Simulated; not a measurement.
# ZnS: stress in a strained cell

ZnS is deformed so: equal xx and yy strain of -2 %. What stress and forces result, by LAPW, PAW and all-electron datasets made for the crystal?

Program: an electronic-structure code. Level of theory: DFT PBEsol, scalar-relativistic. These are calculated values, not measurements.

## (1) The starting structure

It takes space group P6_3mc (No. 186, hexagonal). The conventional cell has a = 3.811 Å, b = 3.811 Å, c = 6.234 Å, α = 90.00°, β = 90.00°, γ = 120.00°. Zn (site symmetry 3m) has 4 S at 2.31 to 2.40 Å as nearest neighbours. Around S (site symmetry 3m) lie 4 Zn at 2.31 to 2.40 Å.

Structure file:

```cif
data_structure
_symmetry_space_group_name_H-M 'P 1'
_symmetry_Int_Tables_number 1
_cell_length_a 3.8110
_cell_length_b 3.8110
_cell_length_c 6.2340
_cell_angle_alpha 90.000
_cell_angle_beta 90.000
_cell_angle_gamma 120.000
_cell_volume 78.41
loop_
_atom_site_label
_atom_site_type_symbol
_atom_site_fract_x
_atom_site_fract_y
_atom_site_fract_z
_atom_site_occupancy
Zn1 Zn 0.33333 0.66667 0.00000 1
Zn2 Zn 0.66667 0.33333 0.50000 1
S1 S 0.33333 0.66667 0.38500 1
S2 S 0.66667 0.33333 0.88500 1
```

Atoms are numbered in the order of the input: Zn1, Zn2, S3, S4.

## (2) After the deformation

Space group P6_3mc before, P6_3mc after.

## (3) All-electron LAPW

input.yaml

```yaml
crystal:
  lattice:
    - [3.734778806, 0.0, 0.0]
    - [-1.867389403, 3.2344133234, 0.0]
    - [0.0, 0.0, 6.234]
  atoms:
    - { symbol: Zn, position: [0.3333333333, 0.6666666667, 0.0] }
    - { symbol: Zn, position: [0.6666666667, 0.3333333333, 0.5] }
    - { symbol: S, position: [0.3333333333, 0.6666666667, 0.385] }
    - { symbol: S, position: [0.6666666667, 0.3333333333, 0.885] }
kpoints:
  mp_grid: { grid: [8, 8, 5] }
  band_path:
    path:
      - [0.0, 0.0, 0.0]
      - [0.5, 0.0, 0.0]
      - [0.3333333333, 0.3333333333, 0.0]
      - [0.0, 0.0, 0.0]
      - [0.0, 0.0, 0.5]
      - [0.5, 0.0, 0.5]
      - [0.3333333333, 0.3333333333, 0.5]
      - [0.0, 0.0, 0.5]
      - [0.5, 0.0, 0.5]
    npoints: 5
scf:
  occupations: { method: fermi_dirac, width: 0.03 }
hamiltonian:
  xc: pbesol
  pseudopotentials: { kind: all_electron, lapw: { basis_error: 0.001 } }
output:
  forces: true
  stress: true
  eigenvalues: true
```

Run with:

```console
$ dft run input.yaml --threads 1 --pin off --max-ram 6144MiB --backend cpu --events-out ev --progress --plain --runs-dir out
```

Log:

```text
LAPW: plane waves up to 8.907 Å⁻¹, error target 1.0e-3 eV per atom; small_component_spin mean_spin; S in spheres of 1.011 Å, 14 of its electrons in bands, Dirac shells []; Zn in spheres of 1.262 Å, 20 of its electrons in bands, Dirac shells []
Engine: dft
Pseudopotentials: kind: all_electron
Pseudopotential: Zn, LAPW, valence charge 20, Koelling and Harmon's equation, gaussian nucleus
Pseudopotential: S, LAPW, valence charge 14, Koelling and Harmon's equation, gaussian nucleus
Functional definition: PBEsol
  exchange = pbesol_x
  correlation = pbesol_c
Crystal: 4 atoms, lattice volume = 75.306 Å³
Basis set: ecut = 302.23357250661394 eV, 893 PW (Γ), exchange–correlation at level 2
Bands: 41, of which v1, the nominal top of the filled ones, is band 34 counted from 1 (33 counted from 0)
Symmetry: 12 space group operations
Space group: P63mc (ITA 186), of the structure as read, at distance tolerance 4.2e-5 Å
k-points: 30 of 320 (time reversal used)
Non-local potential: Zn, projectors of the file, none
Non-local potential: S, projectors of the file, none
Initial density: superposition of atomic densities (chi_scale 0.1, normalization cell, long waves kept (reshape's long-wave potential 0.00 eV rms))
Initial wavefunctions: plane waves of lowest kinetic energy (no species holds an atomic orbital)
Functional: x = pbesol(κ = 0.804, μ = 0.12345679012345678), c = pbesol(β = 0.046)
iter 1 solved again at ethr=2.75e-3 eV; its pass at ethr=1.00e-1 eV (dr2=1.87e0 eV) is discarded
SCF iter   1: F=—  HF=-119364.933281 eV  |F-HF|=—  |Δ(HF+E_count)|=         —  Δρ=4.03e-2  dr2=1.87e0  ethr=2.75e-3  ⟨swp⟩=2.0  Hψ=8352  notcnv=0
preconditioner: auto → Resta (q_TF=auto, 2.682 Å⁻¹)  ε∞=6.1  [insulator: Δε(μ)=2.462 eV  Ē_g=11.382 eV  σ=0.030 eV  W_gap=1.00  n_scr=22 (ndim 8)  ℏωp=25.7 eV  f_vac=0.090  D(μ)=0.00/eV (n_scr^D=0)  ε∞_Penn≈6.1]
SCF iter   2: F=—  HF=-119364.290673 eV  |F-HF|=—  |Δ(HF+E_count)|=   6.43e-1  Δρ=1.83e-2  dr2=3.40e-1  ethr=2.75e-3  ⟨swp⟩=2.9  Hψ=3619  notcnv=0
SCF iter   3: F=—  HF=-119364.150130 eV  |F-HF|=—  |Δ(HF+E_count)|=   1.41e-1  Δρ=1.33e-2  dr2=1.88e-1  ethr=4.99e-4  ⟨swp⟩=2.0  Hψ=3570  notcnv=0
SCF iter   4: F=—  HF=-119364.073717 eV  |F-HF|=—  |Δ(HF+E_count)|=   7.64e-2  Δρ=5.22e-3  dr2=2.40e-2  ethr=2.76e-4  ⟨swp⟩=2.9  Hψ=3610  notcnv=0
iter 5 solved again at ethr=1.34e-6 eV; its pass at ethr=3.53e-5 eV (dr2=9.08e-4 eV) is discarded
SCF iter   5: F=—  HF=-119364.075011 eV  |F-HF|=—  |Δ(HF+E_count)|=         —  Δρ=9.93e-4  dr2=9.04e-4  ethr=1.34e-6  ⟨swp⟩=2.0  Hψ=6090  notcnv=0
the basis was enlarged: its passes take 355.5 KiB over the memory plan, 1 of 1 planned eigensolver slots
SCF iter   6: F=—  HF=-119364.075782 eV  |F-HF|=—  |Δ(HF+E_count)|=   7.72e-4  Δρ=3.53e-4  dr2=1.38e-4  ethr=1.33e-6  ⟨swp⟩=3.0  Hψ=3436  notcnv=0
SCF iter   7: F=—  HF=-119364.075992 eV  |F-HF|=—  |Δ(HF+E_count)|=   2.10e-4  Δρ=8.27e-5  dr2=8.56e-6  ethr=2.03e-7  ⟨swp⟩=3.0  Hψ=3628  notcnv=0
SCF iter   8: F=—  HF=-119364.076007 eV  |F-HF|=—  |Δ(HF+E_count)|=   1.53e-5  Δρ=2.27e-5  dr2=5.75e-7  ethr=1.26e-8  ⟨swp⟩=3.0  Hψ=3670  notcnv=0
SCF iter   9: F=-119364.076008 eV  HF=-119364.076008 eV  |F-HF|=2.51e-8  |Δ(HF+E_count)|=   2.01e-7  Δρ=4.36e-6  dr2=1.64e-8  ethr=8.46e-10  ⟨swp⟩=3.0  Hψ=3561  notcnv=0
SCF 1 converged in 9 iterations: F = -119364.076008 eV  dr2 = 1.64e-8
NSCF: frozen V_eff on 41 k-points
SCF converged after 9 iterations
Free energy (F): -119364.076008 eV
Harris-Foulkes:  -119364.076008 eV  (|F-HF|=2.51e-8)
Internal energy: -119364.076008 eV  (E = F + TS)
E sigma→0 (E₀):  -119364.076008 eV
Fermi energy:    9.065882 eV
--- Per-component energies (eV) ---
  E_band       = -3725.380705
  E_kinetic    = 121243.697637
  E_xc         = -5185.436585
  E_electrostatic = -235422.337060  (all electrons and nuclei)
  E_smearing   = -0.000000  (= −TS)
  E_closure    = 0.000000  (closes the sum)
  E_atoms      = -119348.991226  (free atoms, spherical and without spin; not in F)
  Σ components = -119364.076008   (vs F -119364.076008, Δ=0.00e0)
  Basis errors (estimates in eV, not in F): energy 4.5e-4 per atom: plane waves 4.1e-4 (2.5e-4 summed), levels above the bands 7.5e-92, relativity 1.3e-8, radial functions 3.2e-5, core shells 2.5e-11; eigenvalues (radial functions only) 1.3e-6; not estimated: angular momenta, meshes, grids; target (lapw.basis_error) 1.0e-3; muffin-tin radii S 1.011 Å, Zn 1.262 Å
--- Forces (eV/Å), atoms counted from 1 ---
  atom   1  Zn     0.00000000     0.00000000     0.46934803
  atom   2  Zn     0.00000000    -0.00000000     0.46934803
  atom   3  S     -0.00000000     0.00000000    -0.46935412
  atom   4  S      0.00000000    -0.00000000    -0.46935412
  max |Σ_I F_I| component: 1.22e-5 eV/Å
--- Stress (GPa, compression-positive) ---
        3.948428       0.000000       0.000000
       -0.000000       3.948428       0.000000
        0.000000       0.000000      -1.362730
  P = ⅓ Tr σ = 2.1780 GPa (21.780 kbar)
--- Band table (eV; the first three rows and the last of 30) ---
  k-point 0: bands = ["-196.4566", "-196.4566", "-141.5084", "-141.5084", "-141.5084", "-141.5084", "-141.5046", "-141.5046", "-116.7855", "-116.7855", "-71.1182", "-71.1180", "-71.1140", "-71.1140", "-71.1139", "-71.1139", "-5.6024", "-4.6382", "1.3088", "1.3088", "1.3723", "1.3723", "1.4076", "1.8503", "1.8503", "1.9349", "1.9349", "2.0391", "2.4624", "7.0680", "7.0680", "7.8459", "7.9227", "7.9227", "10.1839", "11.0075", "14.1411", "14.1411", "14.1693", "15.4424", "15.4424"]
  k-point 1: bands = ["-196.4566", "-196.4566", "-141.5084", "-141.5084", "-141.5084", "-141.5084", "-141.5046", "-141.5046", "-116.7855", "-116.7855", "-71.1181", "-71.1180", "-71.1140", "-71.1140", "-71.1139", "-71.1139", "-5.5238", "-4.7472", "1.3127", "1.3127", "1.3640", "1.3640", "1.4014", "1.7018", "1.8601", "1.8601", "1.9287", "1.9287", "3.1371", "7.0329", "7.1433", "7.1433", "7.8339", "7.8339", "10.8753", "11.1078", "13.9517", "14.1964", "14.1964", "15.2221", "15.2221"]
  k-point 2: bands = ["-196.4566", "-196.4566", "-141.5084", "-141.5084", "-141.5084", "-141.5084", "-141.5046", "-141.5046", "-116.7855", "-116.7855", "-71.1181", "-71.1180", "-71.1140", "-71.1140", "-71.1140", "-71.1140", "-5.3068", "-5.0122", "1.3250", "1.3250", "1.3446", "1.3446", "1.4038", "1.4746", "1.8842", "1.8842", "1.9103", "1.9103", "4.2852", "5.6468", "7.3463", "7.3463", "7.6095", "7.6095", "11.3709", "11.5214", "14.1059", "14.4021", "14.4021", "14.7802", "14.7802"]
  k-point 29: bands = ["-196.4566", "-196.4566", "-141.5084", "-141.5084", "-141.5084", "-141.5084", "-141.5046", "-141.5046", "-116.7855", "-116.7855", "-71.1180", "-71.1180", "-71.1141", "-71.1141", "-71.1141", "-71.1141", "-4.3158", "-4.2699", "1.4489", "1.5119", "1.5286", "1.5853", "1.7134", "1.7207", "1.8569", "1.8588", "2.1920", "2.2499", "2.8447", "2.9867", "4.4909", "4.9770", "6.2568", "6.5047", "12.1565", "12.4981", "13.7178", "14.3386", "15.0832", "15.4915", "17.3875"]
```

Wall time 47 s (1 thread of Intel Xeon Platinum 8488C (Sapphire Rapids), shared host); peak memory 0.43 GiB.

Read from it: pressure 2.18 GPa; gap 2.26 eV, direct at Γ; largest force 0.469 eV/Å.

## (4) Frozen-core PAW

input.yaml

```yaml
crystal:
  lattice:
    - [3.734778806, 0.0, 0.0]
    - [-1.867389403, 3.2344133234, 0.0]
    - [0.0, 0.0, 6.234]
  atoms:
    - { symbol: Zn, position: [0.3333333333, 0.6666666667, 0.0] }
    - { symbol: Zn, position: [0.6666666667, 0.3333333333, 0.5] }
    - { symbol: S, position: [0.3333333333, 0.6666666667, 0.385] }
    - { symbol: S, position: [0.6666666667, 0.3333333333, 0.885] }
kpoints:
  mp_grid: { grid: [8, 8, 5] }
scf:
  occupations: { method: fermi_dirac, width: 0.03 }
hamiltonian:
  xc: pbesol
  pseudopotentials: { kind: paw }
output:
  forces: true
  stress: true
  eigenvalues: true
  efg: { contact_densities: true }
```

Run with:

```console
$ dft run input.yaml --threads 1 --pin off --max-ram 6144MiB --backend cpu --events-out ev --progress --plain --runs-dir out
```

Log:

```text
[... 1 set-up line as earlier in the session ...]
Pseudopotentials: kind: paw
Pseudopotential: Zn, paw, valence charge 12, recommended cutoff 420 eV (normal)
Pseudopotential: S, paw, valence charge 6, recommended cutoff 420 eV (normal)
[... 3 set-up lines as earlier in the session ...]
Crystal: 4 atoms, lattice volume = 75.306 Å³
Basis set: ecut = 420 eV, 1485 PW (Γ), exchange–correlation on 50×50×90 points (8 copies of the dense FFT grid, shifted against one another)
Bands: 22, of which v1, the nominal top of the filled ones, is band 18 counted from 1 (17 counted from 0)
[... 2 set-up lines as earlier in the session ...]
k-points: 30 of 320 (time reversal used)
Non-local potential: Zn, projectors of the file, l = 0: 2, l = 1: 2, l = 2: 3, l = 3: 1
Non-local potential: S, projectors of the file, l = 0: 2, l = 1: 2, l = 2: 2
PAW form: soft (Blöchl's): semilocal exchange-correlation on the pseudo side does not see the compensation charge
PAW frozen core: Zn, regenerated for the run's functional, and the local potential with it (the file was generated under x = pbe(κ = 0.804, μ = 0.2195149727645171), c = pbe(β = 0.06672455060314922))
PAW frozen core: S, regenerated for the run's functional, and the local potential with it (the file was generated under x = pbe(κ = 0.804, μ = 0.2195149727645171), c = pbe(β = 0.06672455060314922))
PAW one-centre angular grid: Zn, 590 points (default); XC on 64 Gauss nodes
PAW one-centre angular grid: S, 110 points (default); XC on 64 Gauss nodes
Initial density: superposition of atomic densities (neutral atoms: chi_scale 0, normalization atom), corrected by the library's trained network
Initial wavefunctions: pseudopotential atomic-orbital guess
[... 1 set-up line as earlier in the session ...]
SCF iter   1: F=—  HF=-8334.820901 eV  |F-HF|=—  |Δ(HF+E_count)|=         —  Δρ=5.49e-3  dr2=2.46e-2  ethr=1.77e-3  ⟨swp⟩=6.1  Hψ=3235  notcnv=0
preconditioner: auto → Resta (q_TF=auto, 2.413 Å⁻¹)  ε∞=6.7  [insulator: Δε(μ)=2.208 eV  Ē_g=10.743 eV  σ=0.030 eV  W_gap=1.00  n_scr=22 (ndim 8)  ℏωp=25.7 eV  f_vac=0.032  D(μ)=0.00/eV (n_scr^D=0)  ε∞_Penn≈6.7]
SCF iter   2: F=—  HF=-8334.814593 eV  |F-HF|=—  |Δ(HF+E_count)|=   6.31e-3  Δρ=2.03e-3  dr2=5.22e-3  ethr=6.85e-5  ⟨swp⟩=2.5  Hψ=1492  notcnv=0
SCF iter   3: F=—  HF=-8334.813621 eV  |F-HF|=—  |Δ(HF+E_count)|=   9.72e-4  Δρ=1.57e-3  dr2=1.24e-3  ethr=1.45e-5  ⟨swp⟩=2.0  Hψ=1279  notcnv=0
SCF iter   4: F=—  HF=-8334.813138 eV  |F-HF|=—  |Δ(HF+E_count)|=   4.83e-4  Δρ=3.81e-4  dr2=1.05e-4  ethr=3.44e-6  ⟨swp⟩=2.0  Hψ=1097  notcnv=0
SCF iter   5: F=—  HF=-8334.813181 eV  |F-HF|=—  |Δ(HF+E_count)|=   4.30e-5  Δρ=8.27e-5  dr2=8.17e-6  ethr=2.91e-7  ⟨swp⟩=2.9  Hψ=1210  notcnv=0
SCF iter   6: F=—  HF=-8334.813171 eV  |F-HF|=—  |Δ(HF+E_count)|=   1.01e-5  Δρ=3.94e-5  dr2=9.50e-7  ethr=2.27e-8  ⟨swp⟩=2.0  Hψ=1200  notcnv=0
SCF iter   7: F=-8334.813172 eV  HF=-8334.813172 eV  |F-HF|=5.82e-8  |Δ(HF+E_count)|=   8.08e-7  Δρ=6.95e-6  dr2=4.44e-8  ethr=2.78e-10  ⟨swp⟩=3.2  Hψ=2885  notcnv=0
SCF 1 converged in 7 iterations: F = -8334.813172 eV  dr2 = 4.44e-8
SCF converged after 7 iterations
Free energy (F): -8334.813172 eV
Harris-Foulkes:  -8334.813172 eV  (|F-HF|=5.82e-8)
Internal energy: -8334.813172 eV  (E = F + TS)
E sigma→0 (E₀):  -8334.813172 eV
Fermi energy:    7.465108 eV
--- Per-component energies (eV) ---
  E_band       = 21.429199
  E_kinetic    = 478.711526
  E_local      = -4031.394949  (includes V_loc(G=0)·N_el)
  E_nonlocal   = 1287.362703
  E_hartree    = 1684.631395
  E_xc         = -465.052817
  E_vxc        = -281.698982  (∫ρ·V_xc dr)
  E_paw        = -4749.488166  (= ΣΔE_a)
  E_vpaw       = -800.821952  (= ΣTr[D̂ρ^β])
  E_aug_tail   = -0.000725  (compensation charges beyond the density's cutoff)
  E_ewald      = -2541.300747
  E_core_change = 1.718608  (= ΣΔE_core)
  E_smearing   = -0.000000  (= −TS)
  E_closure    = -0.000000  (closes the sum)
  Σ components = -8334.813172   (vs F -8334.813172, Δ=0.00e0)
--- Forces (eV/Å), atoms counted from 1 ---
  atom   1  Zn    -0.00000000    -0.00000000     0.46976090
  atom   2  Zn     0.00000000     0.00000000     0.46976090
  atom   3  S     -0.00000000    -0.00000000    -0.46975183
  atom   4  S      0.00000000     0.00000000    -0.46975183
  max |Σ_I F_I| component: 1.81e-5 eV/Å
--- Stress (GPa, compression-positive) ---
        3.946109       0.000000       0.000000
       -0.000000       3.946109       0.000000
        0.000000       0.000000      -1.374219
  P = ⅓ Tr σ = 2.1727 GPa (21.727 kbar)
--- PAW observables at the nuclei: V_zz in 10²¹ V/m², potentials from the cell's mean, atoms counted from 1 ---
  atom   1  Zn V_zz =    +2.712925   η = 0.0000   by run symmetry: allowed
            electrostatic potential = -3942.015649 V   contact ρ = 166268.933260 e/Å³
  atom   2  Zn V_zz =    +2.712925   η = 0.0000   by run symmetry: allowed
            electrostatic potential = -3942.015649 V   contact ρ = 166268.933260 e/Å³
  atom   3  S  V_zz =    -0.117162   η = 0.0000   by run symmetry: allowed
            electrostatic potential = -1633.447247 V   contact ρ = 19697.553835 e/Å³
  atom   4  S  V_zz =    -0.117162   η = 0.0000   by run symmetry: allowed
            electrostatic potential = -1633.447247 V   contact ρ = 19697.553835 e/Å³
--- Band table (eV; the first three rows and the last of 30) ---
  k-point 0: bands = ["-7.2043", "-6.2393", "-0.2919", "-0.2919", "-0.2283", "-0.2283", "-0.1931", "0.2500", "0.2500", "0.3345", "0.3345", "0.4376", "0.8610", "5.4681", "5.4681", "6.2468", "6.3238", "6.3238", "8.5813", "9.4050", "12.5391", "12.5391"]
  k-point 1: bands = ["-7.1257", "-6.3485", "-0.2880", "-0.2880", "-0.2366", "-0.2366", "-0.1992", "0.1005", "0.2598", "0.2598", "0.3282", "0.3282", "1.5357", "5.4332", "5.5435", "5.5435", "6.2349", "6.2349", "9.2728", "9.5052", "12.3494", "12.5945"]
  k-point 2: bands = ["-6.9085", "-6.6138", "-0.2756", "-0.2756", "-0.2560", "-0.2560", "-0.1969", "-0.1264", "0.2838", "0.2838", "0.3099", "0.3099", "2.6843", "4.0465", "5.7467", "5.7467", "6.0102", "6.0102", "9.7681", "9.9186", "12.5036", "12.8002"]
  k-point 29: bands = ["-5.9168", "-5.8708", "-0.1518", "-0.0888", "-0.0720", "-0.0154", "0.1126", "0.1199", "0.2564", "0.2583", "0.5910", "0.6490", "1.2430", "1.3851", "2.8894", "3.3758", "4.6558", "4.9040", "10.5552", "10.8967", "12.1168", "12.7372"]
```

It took 4.5 s on 1 thread of Intel Xeon Platinum 8488C (Sapphire Rapids), shared host; peak memory 0.4 GiB.

Result: pressure 2.17 GPa; gap on the k mesh 2.26 eV; largest force 0.470 eV/Å; Vzz Zn1 2.71 (η = 0.00), S3 -0.12 (η = 0.00) (10²¹ V/m²).

[end of part 1 of 2]
